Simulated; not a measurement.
# Al: response to strain

Al is deformed so: equal xx and yy strain of -2 %. What stress and forces result, by LAPW, PAW and all-electron datasets made for the crystal?

Method: DFT PBEsol, scalar-relativistic.

## Step 1: The system as given

Symmetry: Fm-3m, No. 225, cubic system. The conventional cell has a = 4.048 Å, b = 4.048 Å, c = 4.048 Å, α = 90.00°, β = 90.00°, γ = 90.00°. Around Al (site symmetry m-3m) lie 12 Al at 2.86 Å.

Structure file:

```cif
data_structure
_symmetry_space_group_name_H-M 'P 1'
_symmetry_Int_Tables_number 1
_cell_length_a 2.8623
_cell_length_b 2.8623
_cell_length_c 2.8623
_cell_angle_alpha 60.000
_cell_angle_beta 60.000
_cell_angle_gamma 60.000
_cell_volume 16.58
loop_
_atom_site_label
_atom_site_type_symbol
_atom_site_fract_x
_atom_site_fract_y
_atom_site_fract_z
_atom_site_occupancy
Al1 Al 0.00000 0.00000 0.00000 1
```

## Step 2: The deformed structure

Space group Fm-3m before, I4/mmm after.

## Step 3: All-electron LAPW

File input.yaml:

```yaml
crystal:
  lattice:
    - [0.0, 1.9835004, 2.02398]
    - [1.9835004, 0.0, 2.02398]
    - [1.9835004, 1.9835004, 0.0]
  atoms:
    - { symbol: Al, position: [0.0, 0.0, 0.0] }
kpoints:
  mp_grid: { grid: [14, 14, 14] }
  band_path:
    path:
      - [0.0, 0.0, 0.0]
      - [0.0, 0.5, 0.5]
      - [0.25, 0.75, 0.5]
      - [0.0, 0.5, 0.0]
      - [0.0, 0.0, 0.0]
      - [0.5, 0.5, 0.0]
      - [0.37005, 0.62995, 0.0]
      - [-0.37005, 0.37005, 0.0]
      - [0.0, 0.0, 0.0]
    npoints: 5
scf:
  occupations: { method: fermi_dirac, width: 0.05 }
hamiltonian:
  xc: pbesol
  pseudopotentials: { kind: all_electron, lapw: { basis_error: 0.001 } }
output:
  forces: true
  stress: true
  eigenvalues: true
```

Run with:

```console
dft run input.yaml --threads 1 --pin off --max-ram 3072MiB --backend cpu --events-out ev --progress --plain --runs-dir out
```

The log of the run, cut to the lines that bear on the results:

```text
LAPW: plane waves up to 6.049 Å⁻¹, error target 1.0e-3 eV per atom; small_component_spin mean_spin; Al in spheres of 1.403 Å, 11 of its electrons in bands, Dirac shells []
[...]
Pseudopotentials: kind: all_electron
Pseudopotential: Al, LAPW, valence charge 11, Koelling and Harmon's equation, gaussian nucleus
Functional definition: PBEsol
[...]
Crystal: 1 atoms, lattice volume = 15.926 Å³
Basis set: ecut = 139.42118388757635 eV, 59 PW (Γ), exchange–correlation at level 2
Bands: 10, of which v1, the nominal top of the filled ones, is band 6 counted from 1 (5 counted from 0)
Symmetry: 16 space group operations
Space group: I4/mmm (ITA 139), of the structure as read, at distance tolerance 2.5e-5 Å
k-points: 244 of 2744
[...]
SCF iter   1: F=—  HF=-6594.599704 eV  |F-HF|=—  |Δ(HF+E_count)|=         —  Δρ=1.16e-2  dr2=1.18e-2  ethr=1.06e-4  ⟨swp⟩=3.3  Hψ=18778  notcnv=0
[...]
SCF iter   5: F=-6594.571672 eV  HF=-6594.571672 eV  |F-HF|=1.80e-9  |Δ(HF+E_count)|=   6.01e-9  Δρ=1.53e-6  dr2=1.26e-10  ethr=4.83e-9  ⟨swp⟩=2.0  Hψ=6716  notcnv=0
[...]
NSCF: frozen V_eff on 41 k-points
SCF converged after 5 iterations
Free energy (F): -6594.571672 eV
[...]
E sigma→0 (E₀):  -6594.569693 eV
Entropy (-TS):   -0.003958 eV (-3.958 meV/atom)
Fermi energy:    10.178082 eV
[...]
--- Forces (eV/Å), atoms counted from 1 ---
  atom   1  Al    -0.00000000     0.00000000    -0.00000000
[...]
--- Stress (GPa, compression-positive) ---
        1.575309       0.000000       0.000000
        0.000000       1.575309       0.000000
        0.000000       0.000000       0.399144
  P = ⅓ Tr σ = 1.1833 GPa (11.833 kbar)
--- Band table (eV; the first three rows and the last of 244) ---
  k-point 0: bands = ["-92.8011", "-54.4672", "-54.4664", "-54.4664", "-1.1729", "22.8567", "23.0825", "23.0825", "24.7243", "24.7243"]
[...]
```

Wall time 7 s (1 thread of Arm Neoverse V1, shared host); peak memory 0.24 GiB.

Read from it: pressure 1.18 GPa; no gap.

## Step 4: Frozen-core PAW

File input.yaml:

```yaml
crystal:
  lattice:
    - [0.0, 1.9835004, 2.02398]
    - [1.9835004, 0.0, 2.02398]
    - [1.9835004, 1.9835004, 0.0]
  atoms:
    - { symbol: Al, position: [0.0, 0.0, 0.0] }
kpoints:
  mp_grid: { grid: [14, 14, 14] }
scf:
  occupations: { method: fermi_dirac, width: 0.05 }
hamiltonian:
  xc: pbesol
  pseudopotentials: { kind: paw }
output:
  forces: true
  stress: true
  eigenvalues: true
  efg: { contact_densities: true }
```

Run with:

```console
dft run input.yaml --threads 1 --pin off --max-ram 3072MiB --backend cpu --events-out ev --progress --plain --runs-dir out
```

The log of the run, cut to the lines that bear on the results:

```text
[...]
Pseudopotentials: kind: paw
Pseudopotential: Al, paw, valence charge 3, recommended cutoff 420 eV (normal)
[... 1 set-up line as earlier in the session ...]
[...]
Crystal: 1 atoms, lattice volume = 15.926 Å³
Basis set: ecut = 420 eV, 331 PW (Γ), exchange–correlation on 40×40×40 points (8 copies of the dense FFT grid, shifted against one another)
Bands: 6, of which v1, the nominal top of the filled ones, is band 2 counted from 1 (1 counted from 0)
[... 2 set-up lines as earlier in the session ...]
k-points: 244 of 2744
[...]
SCF iter   1: F=—  HF=-524.541435 eV  |F-HF|=—  |Δ(HF+E_count)|=         —  Δρ=7.71e-4  dr2=4.44e-5  ethr=1.77e-3  ⟨swp⟩=4.8  Hψ=12939  notcnv=0
[...]
SCF iter   6: F=-524.541464 eV  HF=-524.541464 eV  |F-HF|=1.93e-12  |Δ(HF+E_count)|=  3.91e-11  Δρ=1.70e-7  dr2=4.88e-12  ethr=3.05e-12  ⟨swp⟩=1.9  Hψ=4791  notcnv=0
[...]
SCF converged after 6 iterations
Free energy (F): -524.541464 eV
[...]
E sigma→0 (E₀):  -524.539484 eV
Entropy (-TS):   -0.003960 eV (-3.960 meV/atom)
Fermi energy:    8.230782 eV
[...]
--- Forces (eV/Å), atoms counted from 1 ---
  atom   1  Al     0.00000000     0.00000000     0.00000000
[...]
--- Stress (GPa, compression-positive) ---
        1.576098       0.000000       0.000000
        0.000000       1.576098       0.000000
        0.000000       0.000000       0.397301
  P = ⅓ Tr σ = 1.1832 GPa (11.832 kbar)
--- PAW observables at the nuclei: V_zz in 10²¹ V/m², potentials from the cell's mean, atoms counted from 1 ---
  atom   1  Al V_zz =    +0.086929   η = 0.0000   by run symmetry: allowed
            electrostatic potential = -1229.996735 V   contact ρ = 10044.988137 e/Å³
--- Band table (eV; the first three rows and the last of 244) ---
  k-point 0: bands = ["-3.1116", "20.8174", "21.0437", "21.0437", "22.7808", "22.7808"]
[...]
```

It took 2.1 s on 1 thread of Arm Neoverse V1, shared host; peak memory 0.29 GiB.

In short: pressure 1.18 GPa; no gap; Vzz Al 0.09 (η = 0.00) (10²¹ V/m²).

## Step 5: All-electron PAW on datasets made for the crystal

Changes to input.yaml since step 4:

```diff
@@ -13,3 +13,3 @@
   xc: pbesol
-  pseudopotentials: { kind: paw }
+  pseudopotentials: { kind: all_electron, datasets: crystal }
 output:
```

Run with:

```console
dft run input.yaml --threads 1 --pin off --max-ram 3072MiB --backend cpu --events-out ev --progress --plain --runs-dir out
```

The log of the run, cut to the lines that bear on the results:

```text
[...]
[... 1 set-up line as earlier in the session ...]
Pseudopotential: Al, paw, valence charge 11, recommended cutoff 140 eV (normal), Koelling and Harmon's equation, gaussian nucleus
[... 1 set-up line as earlier in the session ...]
[...]
Crystal: 1 atoms, lattice volume = 15.926 Å³
Basis set: ecut = 140 eV, 59 PW (Γ), exchange–correlation on 30×30×30 points (8 copies of the dense FFT grid, shifted against one another)
Bands: 6, of which v1, the nominal top of the filled ones, is band 2 counted from 1 (1 counted from 0)
[... 2 set-up lines as earlier in the session ...]
k-points: 244 of 2744
[...]
SCF iter   1: F=—  HF=-6594.522946 eV  |F-HF|=—  |Δ(HF+E_count)|=         —  Δρ=2.09e-2  dr2=6.23e-2  ethr=1.75e-3  ⟨swp⟩=2.7  Hψ=8945  notcnv=0
[...]
Fermi energy:    10.178032 eV
[...]
  The terms above E_closure are by the made datasets' own strengths, without shells solved beside the bands.
--- Forces (eV/Å), atoms counted from 1 ---
  atom   1  Al    -0.00000000     0.00000000     0.00000000
[...]
--- Stress (GPa, compression-positive) ---
        1.571268       0.000000       0.000000
        0.000000       1.571268       0.000000
        0.000000       0.000000       0.395137
  P = ⅓ Tr σ = 1.1792 GPa (11.792 kbar)
  It holds what live shells' own plane waves past their cutoff add
--- PAW observables at the nuclei: V_zz in 10²¹ V/m², potentials from the cell's mean, atoms counted from 1 ---
  atom   1  Al V_zz =    +0.087473   η = 0.0000   by run symmetry: allowed
            electrostatic potential = -1228.586245 V   contact ρ = 10051.069859 e/Å³
--- Band table (eV; the first three rows and the last of 244) ---
  k-point 0: bands = ["-1.1730", "22.8568", "23.0825", "23.0825"]
[...]
```

Wall time 7.4 s (1 thread of Arm Neoverse V1, shared host); peak memory 0.28 GiB.

Result: pressure 1.18 GPa; no gap; Vzz Al 0.09 (η = 0.00) (10²¹ V/m²).

## Step 6: Stress and forces compared

Stress (GPa, compression positive):

```csv
method,xx,yy,zz,yz,xz,xy
LAPW,1.58,1.58,0.40,0.00,0.00,0.00
PAW,1.58,1.58,0.40,0.00,0.00,0.00
crystal datasets,1.57,1.57,0.40,0.00,0.00,0.00
```

| method | pressure (GPa) | Vzz Al (10²¹ V/m²) | SCF cycles, all passes |
| --- | --- | --- | --- |
| LAPW | 1.18 | – | 5 |
| PAW | 1.18 | 0.09 | 6 |
| crystal datasets | 1.18 | 0.09 | 5 |

## Step 7: Results

```
                                 quantity                                           value
                                 pressure  LAPW 1.18, PAW 1.18, crystal datasets 1.18 GPa
largest shear or deviatoric stress (LAPW)                                        0.78 GPa
```

What this shows: The largest part of the stress beyond the pressure is 0.78 GPa in size, in the zz component. No run of the undeformed cell stands beside it, so the pressure holds what the given cell had before the change. PAW: stress within 0.01 GPa of LAPW. Crystal datasets: stress within 0.01 GPa of LAPW.
